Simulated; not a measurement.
**TlBi2: one candidate structure**

Aim: relax TlBi2 from this start, structure listed in a database for this formula (P6/mmm, No. 191), and see where it ends.

Method: DFT PBE, scalar-relativistic, plane waves, PAW.

**What is known from experiment.**

Bismuth forms honeycomb layers with thallium between them, and the Bi–Bi distances within and between layers are nearly equal, which the source takes as a sign of three-dimensional character [1]. Rietveld refinement of powder X-ray data gives $a = 5.68 \pm 0.02$ Å and $c = 3.37 \pm 0.01$ Å [1].

The polycrystals were made with excess Tl to offset losses, annealed at 210 °C and quenched [1]. They are metallic, with a resistivity of about 103.7 $\mu\Omega$ cm at 300 K, of which about 40 $\mu\Omega$ cm is residual [1]. Bulk superconductivity sets in at 6.2 K [1].

With superconductivity suppressed at 2 T, the specific heat below 4 K gives a Sommerfeld coefficient of 8.63 mJ/(mol K$^2$) and a Debye temperature of 104 K, against 83 K from resistivity [1]. The electron–phonon coupling, $\lambda = 1.38$, is derived from the transition temperature and specific-heat jump, with $\mu^* = 0.121$ adopted from earlier work [1]. Taken at face value, it puts the measured Sommerfeld coefficient at about 2.4 times the bare band value.

Sources

[1] "Superconductivity in TlBi$_2$ with a large Kadowaki-Woods ratio" (2022, arXiv:2204.04863)

This is context; the session makes no direct comparison.

## (1) Starting point

The structure is hexagonal, space group P6/mmm (No. 191). The conventional cell has a = 5.709 Å, b = 5.709 Å, c = 3.394 Å, α = 90.00°, β = 90.00°, γ = 120.00°. Tl (site symmetry 6/mmm) is surrounded by 2 Tl at 3.39 Å and 12 Bi at 3.71 Å. Bi (site symmetry -6m2) has 5 Bi at 3.30 to 3.39 Å and 6 Tl at 3.71 Å as nearest neighbours.

Structure file:

```
CELL_PARAMETERS angstrom
5.70866 0.00000 0.00000
-2.85433 4.94385 0.00000
0.00000 0.00000 3.39376
ATOMIC_POSITIONS crystal
Tl 0.00000 0.00000 0.00000
Bi 0.66667 0.33333 0.50000
Bi 0.33333 0.66667 0.50000
```

## (2) Quick check of gap, pressure and forces

File input.yaml:

```yaml
crystal:
  lattice:
    - [5.7086645028, 0.0, 0.0]
    - [-2.8543322514, 4.9438484811, 0.0]
    - [0.0, 0.0, 3.39375558]
  atoms:
    - { symbol: Tl, position: [0.0, 0.0, 0.0] }
    - { symbol: Bi, position: [0.66666667, 0.33333333, 0.5] }
    - { symbol: Bi, position: [0.33333333, 0.66666667, 0.5] }
basis:
  ecutwfc: 420
kpoints:
  mp_grid: { grid: [6, 6, 6] }
hamiltonian:
  xc: pbe
scf:
  occupations: { method: gaussian, width: 0.1 }
  lower_state_search: "off"
output:
  forces: true
  stress: true
  eigenvalues: true
```

The run is started by

```sh
> dft run input.yaml --threads 1 --pin off --max-ram 2560MiB --backend cpu --events-out ev --progress --plain --runs-dir out
```

The log of the run, cut to the lines that bear on the results:

```text
[...]
SCF converged after 7 iterations
Free energy (F): -36237.270027 eV
[...]
E sigma→0 (E₀):  -36237.264136 eV
Entropy (-TS):   -0.011782 eV (-3.927 meV/atom)
Fermi energy:    10.725601 eV
[...]
--- Forces (eV/Å), atoms counted from 1 ---
  atom   1  Tl    -0.00000000     0.00000000     0.00000000
  atom   2  Bi    -0.00000000    -0.00000000     0.00000000
  atom   3  Bi     0.00000000     0.00000000     0.00000000
[...]
--- Stress (GPa, compression-positive) ---
        1.140983       0.000000       0.000000
        0.000000       1.140983       0.000000
        0.000000       0.000000       0.733041
  P = ⅓ Tr σ = 1.0050 GPa (10.050 kbar)
--- Band table (eV; the first three rows and the last of 28) ---
  k-point 0: bands = ["-12.4233", "-12.3486", "-12.3486", "-12.3242", "-12.2710", "-12.2710", "-12.2659", "-12.2659", "-12.2210", "-12.2210", "-2.2203", "-1.2182", "-0.9257", "-0.9257", "-0.7920", "-0.7920", "0.7235", "4.5483", "7.4501", "7.4501", "8.7313", "8.7313", "12.8155", "15.9419", [...]
[...]
```

Wall time 3.5 s (1 thread of Arm Neoverse V2, shared host); peak memory 0.36 GiB.

Read-out: pressure 1.0 GPa, largest force 0.00 eV/Å, gap on this mesh none (metal). By this gap the next run takes a mesh of 12×12×14.

## (3) Relaxing cell and atoms

input.yaml, as its differences from that of step 2:

```diff
@@ -12,3 +12,3 @@
 kpoints:
-  mp_grid: { grid: [6, 6, 6] }
+  mp_grid: { grid: [12, 12, 14] }
 hamiltonian:
@@ -17,3 +17,2 @@
   occupations: { method: gaussian, width: 0.1 }
-  lower_state_search: "off"
 output:
@@ -22 +21,6 @@
   eigenvalues: true
+relax:
+  adjacent_minimum: "off"
+  f_tol: 0.01
+  max_steps: 80
+  cell: { stress_tol: 0.05 }
```

The run is started by

```sh
> dft run input.yaml --threads 1 --pin off --max-ram 2560MiB --backend cpu --events-out ev --progress --plain --runs-dir out
```

The log of the run, cut to the lines that bear on the results:

```text
Warning: RAYON_NUM_THREADS=1 ignored (pool sized by the plan → 1); use --threads N
[...]
Pseudopotentials: kind: paw
Pseudopotential: Tl, paw, valence charge 13, recommended cutoff 420 eV (normal), Tl.paw
Pseudopotential: Bi, paw, valence charge 15, recommended cutoff 420 eV (normal), Bi.paw
Functional definition: PBE
[...]
Crystal: 3 atoms, lattice volume = 95.781 Å³
Basis set: ecut = 420 eV, 1883 PW (Γ), exchange–correlation on 80×80×48 points (8 copies of the dense FFT grid, shifted against one another)
Bands: 26, of which v1, the nominal top of the filled ones, is band 22 counted from 1 (21 counted from 0)
Symmetry: 24 space group operations
Space group: P6/mmm (ITA 191), of the structure as read, at distance tolerance 4.6e-5 Å
k-points: 152 of 2016
[...]
SCF iter   1: F=—  HF=-36237.305041 eV  |F-HF|=—  |Δ(HF+E_count)|=         —  Δρ=1.10e-3  dr2=1.64e-3  ethr=1.77e-3  ⟨swp⟩=6.2  Hψ=18049  notcnv=0
[...]
  atom   2  Bi     0.00000000    -0.00000000    -0.00000000
  atom   3  Bi     0.00000000     0.00000000     0.00000000
[...]
--- Stress (GPa, compression-positive) ---
        0.000646       0.000000      -0.000000
        0.000000       0.000646       0.000000
       -0.000000       0.000000      -0.015866
  P = ⅓ Tr σ = -0.0049 GPa (-0.049 kbar)
--- Band table (eV; the first three rows and the last of 152) ---
[... band rows left out ...]
[...]
--- Relaxed structure (3 steps of the walk, 3 accepted, 1 SCFs on fresh bases) ---
  F+E_penalty+E_count = -36237.30841745 eV   max|allowed force component| = 2.961e-16 eV/Å   (the final SCF, on the basis selected at the relaxed cell)
  cell:  # Å, volume = 97.6213 Å³
    - [5.756372660087477, 0.0, 0.0]
    - [-2.8781863300437385, 4.985164957285961, 0.0]
    - [0.0, 0.0, 3.401858629826796]
  atoms:
    - { symbol: Tl, position: [2.4945486192314643e-34, 8.656908352306783e-35, 0.0] }
    - { symbol: Bi, position: [0.6666666666666666, 0.3333333333333333, 0.5] }
    - { symbol: Bi, position: [0.3333333333333333, 0.6666666666666666, 0.5] }
```

It took 76 s on 1 thread of Arm Neoverse V2, shared host; peak memory 0.56 GiB.

Step by step:

| step | energy from step 1 (eV/cell) | largest force component (eV/Å) | pressure (GPa) | volume (Å³) |
| --- | --- | --- | --- | --- |
| 1 | 0.0000 | 0.0000 | 0.78 | 95.78 |
| 2 | -0.0044 | 0.0000 | -0.06 | 97.75 |
| 3 | -0.0045 | 0.0000 | 0.00 | 97.62 |
| 4 | -0.0049 | 0.0000 | 0.00 | 97.62 |

Step 1 is the start. Step 4 repeats the geometry before it on a plane-wave basis chosen anew for that cell, so its energy need not be comparable with the rows above.

|  | before | after | change |
| --- | --- | --- | --- |
| a (Å) | 5.709 | 5.756 | +0.8 % |
| b (Å) | 5.709 | 5.756 | +0.8 % |
| c (Å) | 3.394 | 3.402 | +0.2 % |
| volume (Å³/atom) | 31.93 | 32.54 | +1.9 % |
| shortest distance (Å) | 3.296 | 3.323 | +0.8 % |
| space group (0.01 Å) | P6/mmm | P6/mmm | same |

Forces and stress were held to the start's 24 operations: a distortion of lower symmetry was not tested.

## (4) Results

Formation energies count from the elements, computed with the same settings in runs not shown here.

```
                          quantity                                                                       value
                              cell  a = 5.756 Å, b = 5.756 Å, c = 3.402 Å, α = 90.00°, β = 90.00°, γ = 120.00°
                       space group                                                            P6/mmm (No. 191)
                            volume                                                               32.54 Å³/atom
                   gap on the mesh                                                                none (metal)
formation energy from the elements                                                              -0.018 eV/atom
```

What this shows: The space group stayed P6/mmm, and from the first guess the volume went from 31.93 to 32.54 Å³/atom. With -0.02 eV/atom it lies under the elements, which doesn't yet make it stable against other compounds of them. Spin-orbit coupling is left out for Bi, Tl.
